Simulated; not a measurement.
# C2H8BFSi: one molecule under many settings

Aim: run C2H8BFSi under a spread of inputs, and see what each costs and gives.

Computed with an electronic-structure code, Gaussian basis. Level: the settings change from run to run.

## 1. The geometry

An earlier PBE0-D4 in a triple-zeta def2 set relaxation fixed the geometry.

SMILES `CB(C)[SiH2]F`, 13 atoms, charge 0, spin multiplicity 1.

Atoms are counted from 1 here; the program's logs count them from 0.

Bond lengths: C1–B2 1.558 Å, C1–H6 1.103 Å, C1–H7 1.093 Å, C1–H8 1.092 Å, B2–C3 1.562 Å, B2–Si4 2.021 Å, C3–H9 1.094 Å, C3–H10 1.092 Å, C3–H11 1.103 Å, Si4–F5 1.612 Å, Si4–H12 1.492 Å, Si4–H13 1.492 Å. Angles: B2–C1–H6 104.8°, B2–C1–H7 114.5°, B2–C1–H8 114.9°, H6–C1–H7 106.4°, H6–C1–H8 105.1°, H7–C1–H8 110.1°, C1–B2–C3 121.1°, C1–B2–Si4 120.9°, C3–B2–Si4 118.0°, B2–C3–H9 113.6°, B2–C3–H10 116.3°, B2–C3–H11 104.6°, H9–C3–H10 109.6°, H9–C3–H11 105.8°, H10–C3–H11 106.0°, B2–Si4–F5 112.5°, B2–Si4–H12 111.8°, B2–Si4–H13 111.1° and more.

## 2. PBEsol/def2-SVPD

Options: atoms shaken by 0.03 Å, D3(BJ) dispersion, the search for lower states set to full.

in.yaml reads:

```yaml
crystal:
  periodic: [false, false, false]
  atoms:
    - {symbol: C, position_ang: [-1.194294, -0.391486, 1.113537]}
    - {symbol: B, position_ang: [-0.041159, -0.166912, 0.181306]}
    - {symbol: C, position_ang: [0.935846, -1.331814, -0.227295]}
    - {symbol: Si, position_ang: [0.255078, 1.578831, -0.856527]}
    - {symbol: F, position_ang: [-0.697605, 2.777750, -0.309491]}
    - {symbol: H, position_ang: [-2.052474, -0.491473, 0.529437]}
    - {symbol: H, position_ang: [-1.054475, -1.132005, 1.820169]}
    - {symbol: H, position_ang: [-1.405799, 0.551916, 1.748957]}
    - {symbol: H, position_ang: [0.494461, -2.302353, -0.044205]}
    - {symbol: H, position_ang: [1.404236, -1.381384, -1.222378]}
    - {symbol: H, position_ang: [1.699128, -1.292905, 0.545354]}
    - {symbol: H, position_ang: [1.666298, 2.067587, -0.696209]}
    - {symbol: H, position_ang: [-0.051547, 1.474659, -2.285807]}
basis:
  gaussian: {orbitals: def2-SVPD}
hamiltonian: {xc: {name: PBEsol}, dispersion: d3bj}
scf: {lower_state_search: full}
```

Started as:

```sh
> dft run in.yaml --threads 4 --pin off --events-out ev --progress --plain --max-ram 10444MiB
```

What it wrote:

```text
Functional definition: PBEsol
  name "PBEsol"
  cite "Perdew et al., Phys. Rev. Lett. 100, 136406 (2008) doi:10.1103/PhysRevLett.100.136406"
  cite "Perdew, Burke & Ernzerhof, Phys. Rev. Lett. 77, 3865 (1996) doi:10.1103/PhysRevLett.77.3865"
  parent pbesol
  exchange = pbesol_x
  correlation = pbesol_c
1422 factors; their error is unknown
mean field evaluation 1: about -13409.2329 eV, gradient 7.7e1 eV
mean field evaluation 2: about -13387.4990 eV, gradient 1.2e2 eV
mean field evaluation 4: about -13422.5922 eV, gradient 9.8e0 eV
mean field evaluation 8: about -13422.7731 eV, gradient 1.7e-1 eV
mean field evaluation 16: about -13422.7251 eV, gradient 2.1e-4 eV
mean field -13422.72513908 eV, -493.2760506112 hartree, gradient 2.8e-5 eV, S^2 0.000000; 0 other end points of the search recorded, 0 dependent functions left out
reference -13422.72519762 eV, -493.2760527625 hartree; 24, 24 occupied and 147, 147 virtual orbitals, 1422 factors
Total energy: -13422.82968540 eV, -493.2798926176 hartree
```

It took 1.1 s on 4 threads of Intel Xeon Platinum 8488C, shared host.

## 3. BHLYP/aug-pcseg-2

Set apart from the defaults: charge +1, multiplicity 2, atoms shaken by 0.03 Å, D3(BJ) dispersion.

in.yaml reads:

```yaml
crystal:
  periodic: [false, false, false]
  atoms:
    - {symbol: C, position_ang: [-1.212846, -0.353843, 1.102982]}
    - {symbol: B, position_ang: [-0.038323, -0.153167, 0.085437]}
    - {symbol: C, position_ang: [1.010213, -1.331677, -0.249924]}
    - {symbol: Si, position_ang: [0.216879, 1.612771, -0.854934]}
    - {symbol: F, position_ang: [-0.683598, 2.758059, -0.335496]}
    - {symbol: H, position_ang: [-2.067098, -0.489665, 0.473006]}
    - {symbol: H, position_ang: [-1.032526, -1.148095, 1.843158]}
    - {symbol: H, position_ang: [-1.450789, 0.606445, 1.700616]}
    - {symbol: H, position_ang: [0.512435, -2.320853, -0.068416]}
    - {symbol: H, position_ang: [1.469714, -1.347716, -1.184597]}
    - {symbol: H, position_ang: [1.765609, -1.272431, 0.535702]}
    - {symbol: H, position_ang: [1.725231, 2.062152, -0.737310]}
    - {symbol: H, position_ang: [-0.076769, 1.453284, -2.401381]}
basis:
  gaussian: {orbitals: aug-pcseg-2}
total_charge: 1
magnetization: {spin_polarized: true, initial_magnetization: 1}
hamiltonian: {xc: {name: BHLYP}, dispersion: d3bj}
output: {forces: true}
```

The command is unchanged.

What it wrote:

```text
Functional definition: BHLYP
  name "BHLYP"
  cite "Becke, J. Chem. Phys. 98, 1372 (1993) doi:10.1063/1.464304"
  cite "Becke, Phys. Rev. A 38, 3098 (1988) doi:10.1103/PhysRevA.38.3098"
  cite "Lee, Yang & Parr, Phys. Rev. B 37, 785 (1988) doi:10.1103/PhysRevB.37.785"
  parameter a = 0.5
  exchange = (1 - a)*b88_x + a*exact_x
  correlation = lyp_c
1786 factors; their error is unknown
mean field evaluation 1: about -13448.7441 eV, gradient 6.2e1 eV
mean field evaluation 2: about -13441.1153 eV, gradient 7.1e1 eV
mean field evaluation 4: about -13465.4021 eV, gradient 4.9e0 eV
mean field evaluation 8: about -13466.5630 eV, gradient 1.2e0 eV
mean field evaluation 16: about -13466.7241 eV, gradient 2.8e-2 eV
mean field -13466.72407590 eV, -494.8929817160 hartree, gradient 3.0e-5 eV, S^2 0.756878; 0 other end points of the search recorded, 0 dependent functions left out
the calculation of the forces begins
reference -13466.72429175 eV, -494.8929896481 hartree; 24, 23 occupied and 394, 395 virtual orbitals, 1786 factors
Total energy: -13467.07033317 eV, -494.9057064360 hartree
Atom 0 at    -1.212846    -0.353843     1.102982 Å, force     0.603515     3.404311     0.881408 eV/Å
Atom 1 at    -0.038323    -0.153167     0.085437 Å, force    -0.006719    -4.741007     2.055642 eV/Å
Atom 2 at     1.010213    -1.331677    -0.249924 Å, force    -1.282604     0.452874     1.233270 eV/Å
Atom 3 at     0.216879     1.612771    -0.854934 Å, force     2.181225     2.816400    -3.410000 eV/Å
Atom 4 at    -0.683598     2.758059    -0.335496 Å, force    -0.405091    -0.111179     0.532109 eV/Å
Atom 5 at    -2.067098    -0.489665     0.473006 Å, force    -0.722281    -0.457663    -0.173944 eV/Å
Atom 6 at    -1.032526    -1.148095     1.843158 Å, force     0.097113     0.147403    -0.714248 eV/Å
Atom 7 at    -1.450789     0.606445     1.700616 Å, force     0.250663    -1.628326    -0.922120 eV/Å
Atom 8 at     0.512435    -2.320853    -0.068416 Å, force    -0.046840     1.141213    -0.288202 eV/Å
Atom 9 at     1.469714    -1.347716    -1.184597 Å, force     0.789918     0.031142    -1.272207 eV/Å
Atom 10 at     1.765609    -1.272431     0.535702 Å, force     0.092984     0.298374    -0.102567 eV/Å
Atom 11 at     1.725231     2.062152    -0.737310 Å, force    -1.485417    -0.864758     0.459962 eV/Å
Atom 12 at    -0.076769     1.453284    -2.401381 Å, force    -0.066466    -0.488784     1.720898 eV/Å
Dipole moment:     0.224547    -0.680835     0.030130 e Å
```

Run time: 27 s. Hardware: 4 threads of Intel Xeon Platinum 8488C, shared host; peak memory 2.8 GiB.

Largest force 5.167 eV/Å, ⟨S²⟩ 0.757.

## 4. r2SCANh/aug-pcseg-2

This run has charge -1, multiplicity 2, restricted open-shell orbitals.

in.yaml reads:

```yaml
crystal:
  periodic: [false, false, false]
  atoms:
    - {symbol: C, position_ang: [-1.182471, -0.326728, 1.129859]}
    - {symbol: B, position_ang: [-0.026578, -0.163956, 0.098051]}
    - {symbol: C, position_ang: [0.936227, -1.349248, -0.228174]}
    - {symbol: Si, position_ang: [0.261334, 1.586374, -0.869874]}
    - {symbol: F, position_ang: [-0.692539, 2.761967, -0.314992]}
    - {symbol: H, position_ang: [-2.075445, -0.543912, 0.519797]}
    - {symbol: H, position_ang: [-1.063672, -1.170332, 1.815383]}
    - {symbol: H, position_ang: [-1.432489, 0.578549, 1.687531]}
    - {symbol: H, position_ang: [0.482305, -2.334035, -0.083205]}
    - {symbol: H, position_ang: [1.433591, -1.315396, -1.200269]}
    - {symbol: H, position_ang: [1.736902, -1.273757, 0.525981]}
    - {symbol: H, position_ang: [1.666759, 2.068719, -0.737214]}
    - {symbol: H, position_ang: [-0.023424, 1.446954, -2.328075]}
basis:
  gaussian: {orbitals: aug-pcseg-2}
total_charge: -1
magnetization: {spin_polarized: false, initial_magnetization: 1}
hamiltonian: {xc: {name: r2SCANh}}
output: {forces: true}
```

Launched as before.

What it wrote:

```text
Functional definition: r2SCANh
  name "r2SCANh"
  cite "Bursch, Neugebauer, Ehlert & Grimme, J. Chem. Phys. 156, 134105 (2022) doi:10.1063/5.0086040"
  cite "Furness, Kaplan, Ning, Perdew & Sun, J. Phys. Chem. Lett. 11, 8208 (2020) doi:10.1021/acs.jpclett.0c02405"
  cite "Furness, Kaplan, Ning, Perdew & Sun, J. Phys. Chem. Lett. 11, 9248 (2020) doi:10.1021/acs.jpclett.0c03077"
  parent r2scan
  parameter a = 0.1
  parameter k0 = 0.174
  parameter k1 = 0.065
  parameter a1 = 4.9479
  exchange = (1 - a)*r2scan_x(k0 = k0, k1 = k1, a1 = a1) + a*exact_x
  correlation = r2scan_c
1625 factors; their error is unknown
mean field evaluation 1: about -13464.0961 eV, gradient 6.6e1 eV
mean field evaluation 2: about -13343.3236 eV, gradient 1.6e2 eV
mean field evaluation 4: about -13473.9678 eV, gradient 1.9e1 eV
mean field evaluation 8: about -13475.4205 eV, gradient 2.4e0 eV
mean field evaluation 16: about -13475.4685 eV, gradient 2.1e-1 eV
mean field evaluation 32: about -13323.1192 eV, gradient 1.0e2 eV
mean field evaluation 64: about -13475.4071 eV, gradient 2.4e0 eV
mean field evaluation 96: about -13450.0578 eV, gradient 3.3e1 eV
mean field evaluation 128: about -13475.4109 eV, gradient 3.2e-1 eV
mean field evaluation 160: about -13475.3940 eV, gradient 2.7e0 eV
mean field evaluation 192: about -13475.3724 eV, gradient 2.6e-1 eV
a density is far from that of the atoms, so the factors are made again for it
2577 factors; integrals over basis functions are off by at most 8.6e-4 eV
mean field -13475.45367057 eV, -495.2137884028 hartree, gradient 2.2e-6 eV, S^2 0.750000; 0 other end points of the search recorded, 0 dependent functions left out
the calculation of the forces begins
reference -13475.45376012 eV, -495.2137916938 hartree; 25, 24 occupied and 393, 394 virtual orbitals, 2577 factors
Total energy: -13475.45376012 eV, -495.2137916938 hartree
Atom 0 at    -1.182471    -0.326728     1.129859 Å, force    -0.503526    -0.043278     0.020335 eV/Å
Atom 1 at    -0.026578    -0.163956     0.098051 Å, force     0.354717     1.272540    -0.374955 eV/Å
Atom 2 at     0.936227    -1.349248    -0.228174 Å, force     0.553766    -0.074852     0.318945 eV/Å
Atom 3 at     0.261334     1.586374    -0.869874 Å, force    -0.129445    -1.728753     0.793983 eV/Å
Atom 4 at    -0.692539     2.761967    -0.314992 Å, force    -0.172864     0.522043    -0.034845 eV/Å
Atom 5 at    -2.075445    -0.543912     0.519797 Å, force    -0.284897    -0.143932     0.173759 eV/Å
Atom 6 at    -1.063672    -1.170332     1.815383 Å, force    -0.007392     0.112512     0.038767 eV/Å
Atom 7 at    -1.432489     0.578549     1.687531 Å, force     0.022885    -0.115844     0.060875 eV/Å
Atom 8 at     0.482305    -2.334035    -0.083205 Å, force    -0.036917    -0.166455    -0.094985 eV/Å
Atom 9 at     1.433591    -1.315396    -1.200269 Å, force    -0.007277    -0.082847    -0.072016 eV/Å
Atom 10 at     1.736902    -1.273757     0.525981 Å, force    -0.006260    -0.277448    -0.201070 eV/Å
Atom 11 at     1.666759     2.068719    -0.737214 Å, force     0.133157     0.339052    -0.263393 eV/Å
Atom 12 at    -0.023424     1.446954    -2.328075 Å, force     0.084052     0.387262    -0.365401 eV/Å
Dipole moment:     0.344105     1.592752    -0.341081 e Å
```

It took 7.8 min on 4 threads of Intel Xeon Platinum 8488C, shared host; peak memory 3.7 GiB.

Largest force 1.907 eV/Å.

## 5. rPW86-PBE/def2-mTZVP

Set apart from the defaults: unrestricted orbitals, atoms shaken by 0.08 Å, relativity set to scalar, high accuracy.

in.yaml reads:

```yaml
crystal:
  periodic: [false, false, false]
  atoms:
    - {symbol: C, position_ang: [-1.078981, -0.241831, 1.128832]}
    - {symbol: B, position_ang: [0.010060, -0.208059, 0.279868]}
    - {symbol: C, position_ang: [0.955110, -1.506319, -0.260603]}
    - {symbol: Si, position_ang: [0.216639, 1.525849, -0.879170]}
    - {symbol: F, position_ang: [-0.681173, 2.746968, -0.285475]}
    - {symbol: H, position_ang: [-2.096632, -0.566168, 0.476693]}
    - {symbol: H, position_ang: [-1.028015, -1.165286, 1.745155]}
    - {symbol: H, position_ang: [-1.358913, 0.592469, 1.715873]}
    - {symbol: H, position_ang: [0.589969, -2.271078, -0.039176]}
    - {symbol: H, position_ang: [1.540022, -1.337471, -1.211680]}
    - {symbol: H, position_ang: [1.808307, -1.334808, 0.599222]}
    - {symbol: H, position_ang: [1.790302, 2.046977, -0.676336]}
    - {symbol: H, position_ang: [0.016217, 1.520030, -2.275605]}
basis:
  gaussian: {orbitals: def2-mTZVP}
magnetization: {spin_polarized: true, initial_magnetization: 0}
hamiltonian: {xc: {name: rPW86-PBE}, pseudopotentials: {relativity: scalar}}
accuracy: high
output: {forces: true}
```

Same command.

What it wrote:

```text
Functional definition: rPW86-PBE
  name "rPW86-PBE"
  cite "Murray, Lee & Langreth, J. Chem. Theory Comput. 5, 2754 (2009) doi:10.1021/ct900365q"
  cite "Perdew, Burke & Ernzerhof, Phys. Rev. Lett. 77, 3865 (1996) doi:10.1103/PhysRevLett.77.3865"
  parent pbe
  exchange = rpw86_x
  correlation = pbe_c
2615 factors; integrals over basis functions are off by at most 1.8e-8 eV
mean field evaluation 1: about -13493.7952 eV, gradient 6.7e1 eV
mean field evaluation 2: about -13459.4840 eV, gradient 1.0e2 eV
mean field evaluation 4: about -13512.9095 eV, gradient 1.0e1 eV
mean field evaluation 8: about -13513.3084 eV, gradient 7.1e-1 eV
mean field evaluation 16: about -13513.3108 eV, gradient 5.4e-5 eV
mean field -13513.31075825 eV, -496.6050107147 hartree, gradient 2.6e-8 eV, S^2 0.000000; 0 other end points of the search recorded, 0 dependent functions left out
the calculation of the forces begins
reference -13513.31077453 eV, -496.6050113131 hartree; 24, 24 occupied and 98, 98 virtual orbitals, 2615 factors
Total energy: -13513.31077453 eV, -496.6050113131 hartree
Relativity: scalar
Atom 0 at    -1.078981    -0.241831     1.128832 Å, force    -6.181860    -3.433591     2.655124 eV/Å
Atom 1 at     0.010060    -0.208059     0.279868 Å, force     4.961979    -0.080408    -6.936778 eV/Å
Atom 2 at     0.955110    -1.506319    -0.260603 Å, force     6.829414    14.806873    -0.480464 eV/Å
Atom 3 at     0.216639     1.525849    -0.879170 Å, force     3.069000     0.090806     2.402753 eV/Å
Atom 4 at    -0.681173     2.746968    -0.285475 Å, force    -0.587000     0.480607     0.219651 eV/Å
Atom 5 at    -2.096632    -0.566168     0.476693 Å, force     2.378693     1.050876     1.100704 eV/Å
Atom 6 at    -1.028015    -1.165286     1.745155 Å, force    -0.239140     0.320095     0.542078 eV/Å
Atom 7 at    -1.358913     0.592469     1.715873 Å, force    -0.456806     1.025521     0.633636 eV/Å
Atom 8 at     0.589969    -2.271078    -0.039176 Å, force    -5.540912   -12.427534     2.646975 eV/Å
Atom 9 at     1.540022    -1.337471    -1.211680 Å, force    -0.931773    -0.587212     0.813100 eV/Å
Atom 10 at     1.808307    -1.334808     0.599222 Å, force    -1.302287    -0.452009    -1.590326 eV/Å
Atom 11 at     1.790302     2.046977    -0.676336 Å, force    -1.629500    -0.545876    -0.346459 eV/Å
Atom 12 at     0.016217     1.520030    -2.275605 Å, force    -0.369808    -0.248147    -1.659995 eV/Å
Dipole moment:    -0.132742    -0.590114     0.132573 e Å
```

Run time: 11 s. Hardware: 4 threads of Intel Xeon Platinum 8488C, shared host; peak memory 0.82 GiB.

Largest force 16.313 eV/Å, dipole 2.97 D, ⟨S²⟩ 0.000.

## 6. PBE/aug-cc-pVDZ

in.yaml reads:

```yaml
crystal:
  periodic: [false, false, false]
  atoms:
    - {symbol: C, position_ang: [-1.182471, -0.326728, 1.129859]}
    - {symbol: B, position_ang: [-0.026578, -0.163956, 0.098051]}
    - {symbol: C, position_ang: [0.936227, -1.349248, -0.228174]}
    - {symbol: Si, position_ang: [0.261334, 1.586374, -0.869874]}
    - {symbol: F, position_ang: [-0.692539, 2.761967, -0.314992]}
    - {symbol: H, position_ang: [-2.075445, -0.543912, 0.519797]}
    - {symbol: H, position_ang: [-1.063672, -1.170332, 1.815383]}
    - {symbol: H, position_ang: [-1.432489, 0.578549, 1.687531]}
    - {symbol: H, position_ang: [0.482305, -2.334035, -0.083205]}
    - {symbol: H, position_ang: [1.433591, -1.315396, -1.200269]}
    - {symbol: H, position_ang: [1.736902, -1.273757, 0.525981]}
    - {symbol: H, position_ang: [1.666759, 2.068719, -0.737214]}
    - {symbol: H, position_ang: [-0.023424, 1.446954, -2.328075]}
basis:
  gaussian: {orbitals: aug-cc-pVDZ}
hamiltonian: {xc: {name: PBE}}
output: {forces: true}
```

Launched as before.

What it wrote:

```text
Functional definition: PBE
  name "PBE"
  cite "Perdew, Burke & Ernzerhof, Phys. Rev. Lett. 77, 3865 (1996) doi:10.1103/PhysRevLett.77.3865"
  parent pbe
  parameter kappa = 0.804
  parameter beta = 0.06672455060314922
  exchange = pbe_x(kappa = kappa, mu = beta*pi^2/3)
  correlation = pbe_c(beta = beta)
1698 factors; their error is unknown
mean field evaluation 1: about -13448.1759 eV, gradient 8.7e1 eV
mean field evaluation 2: about -13415.0796 eV, gradient 1.3e2 eV
mean field evaluation 4: about -13465.7110 eV, gradient 1.2e1 eV
mean field evaluation 8: about -13466.0245 eV, gradient 2.8e-1 eV
mean field evaluation 16: about -13465.9580 eV, gradient 2.0e-4 eV
mean field -13465.95800763 eV, -494.8648292261 hartree, gradient 2.5e-5 eV, S^2 0.000000; 0 other end points of the search recorded, 0 dependent functions left out
the calculation of the forces begins
reference -13465.95812550 eV, -494.8648335578 hartree; 24, 24 occupied and 167, 167 virtual orbitals, 1698 factors
Total energy: -13465.95812550 eV, -494.8648335578 hartree
Atom 0 at    -1.182471    -0.326728     1.129859 Å, force     0.271518     0.062379    -0.106774 eV/Å
Atom 1 at    -0.026578    -0.163956     0.098051 Å, force     0.003281     0.001967    -0.010557 eV/Å
Atom 2 at     0.936227    -1.349248    -0.228174 Å, force    -0.210392     0.208078    -0.044213 eV/Å
Atom 3 at     0.261334     1.586374    -0.869874 Å, force     0.968450    -1.504263    -0.434472 eV/Å
Atom 4 at    -0.692539     2.761967    -0.314992 Å, force    -1.260742     1.586577     0.718474 eV/Å
Atom 5 at    -2.075445    -0.543912     0.519797 Å, force    -0.351249    -0.078736    -0.226457 eV/Å
Atom 6 at    -1.063672    -1.170332     1.815383 Å, force     0.032964    -0.366236     0.278345 eV/Å
Atom 7 at    -1.432489     0.578549     1.687531 Å, force    -0.133835     0.375843     0.227887 eV/Å
Atom 8 at     0.482305    -2.334035    -0.083205 Å, force    -0.173949    -0.419935     0.080523 eV/Å
Atom 9 at     1.433591    -1.315396    -1.200269 Å, force     0.231407     0.005803    -0.396411 eV/Å
Atom 10 at     1.736902    -1.273757     0.525981 Å, force     0.312977     0.017263     0.289043 eV/Å
Atom 11 at     1.666759     2.068719    -0.737214 Å, force     0.370150     0.134920     0.016458 eV/Å
Atom 12 at    -0.023424     1.446954    -2.328075 Å, force    -0.060581    -0.023659    -0.391847 eV/Å
Dipole moment:     0.090947    -0.442389     0.074577 e Å
```

It took 2.3 s on 4 threads of Intel Xeon Platinum 8488C, shared host.

Largest force 2.150 eV/Å, dipole 2.20 D.

## 7. MP2/cc-pVTZ

This run has a point charge of -1.00 e beside it.

Changes to in.yaml since step 6:

```diff
@@ -17,4 +17,5 @@
 basis:
-  gaussian: {orbitals: aug-cc-pVDZ}
-hamiltonian: {xc: {name: PBE}}
+  gaussian: {orbitals: cc-pVTZ, point_charges: [{charge: -1.00, position_ang: [4.782, 0.347, -0.150]}]}
+hamiltonian: {xc: {name: HF}}
+correlation: {method: mp2}
 output: {forces: true}
```

Same command.

What it wrote:

```text
Functional definition: HF
  name "HF"
  cite "Fock, Z. Phys. 61, 126 (1930) doi:10.1007/BF01340294"
  parent pbe
  exchange = exact_x
  correlation = 0
1508 factors; integrals over basis functions are off by at most 1.1e-3 eV
mean field evaluation 1: about -13427.1192 eV, gradient 4.2e1 eV
mean field evaluation 2: about -13427.3315 eV, gradient 4.2e1 eV
mean field evaluation 4: about -13431.6256 eV, gradient 4.3e0 eV
mean field evaluation 8: about -13431.6962 eV, gradient 2.3e-1 eV
mean field -13431.69654013 eV, -493.6057435190 hartree, gradient 6.0e-6 eV, S^2 0.000000; 0 other end points of the search recorded, 0 dependent functions left out
9 core orbitals not correlated: weight in the atoms' cores, before any rotation towards them, 1.000 or more for the frozen orbitals, at most 0.000 for the correlated occupied ones
reference -13431.69654013 eV, -493.6057435190 hartree; 15, 15 occupied and 242, 242 virtual orbitals, 1508 factors
second order -22.52035994 eV of doubles, -0.00000000 eV of singles
the calculation of the forces begins
mean field evaluation 16: about -13431.6965 eV, gradient 6.0e-6 eV
Total energy: -13454.21690007 eV, -494.4333514819 hartree
Atom 0 at    -1.182471    -0.326728     1.129859 Å, force    -0.387326    -0.090082     0.308015 eV/Å
Atom 1 at    -0.026578    -0.163956     0.098051 Å, force     0.259493    -0.003699    -0.210502 eV/Å
Atom 2 at     0.936227    -1.349248    -0.228174 Å, force    -0.037976    -0.178601    -0.077674 eV/Å
Atom 3 at     0.261334     1.586374    -0.869874 Å, force     1.035307    -0.298033    -0.283833 eV/Å
Atom 4 at    -0.692539     2.761967    -0.314992 Å, force    -0.530883     0.460355     0.191358 eV/Å
Atom 5 at    -2.075445    -0.543912     0.519797 Å, force     0.107268     0.015118     0.034620 eV/Å
Atom 6 at    -1.063672    -1.170332     1.815383 Å, force    -0.000406     0.090088    -0.053369 eV/Å
Atom 7 at    -1.432489     0.578549     1.687531 Å, force     0.046236    -0.092147    -0.038071 eV/Å
Atom 8 at     0.482305    -2.334035    -0.083205 Å, force    -0.023715     0.070745     0.006497 eV/Å
Atom 9 at     1.433591    -1.315396    -1.200269 Å, force     0.021569     0.039745     0.215747 eV/Å
Atom 10 at     1.736902    -1.273757     0.525981 Å, force     0.038905     0.114259    -0.168954 eV/Å
Atom 11 at     1.666759     2.068719    -0.737214 Å, force    -0.281310    -0.083881    -0.016264 eV/Å
Atom 12 at    -0.023424     1.446954    -2.328075 Å, force    -0.109225     0.003680     0.074957 eV/Å
Dipole moment:     0.437622    -0.402652     0.074360 e Å
```

It took 7.5 s on 4 threads of Intel Xeon Platinum 8488C, shared host; peak memory 0.78 GiB.

Largest force 1.114 eV/Å, dipole 2.88 D.

[end of part 1 of 2]
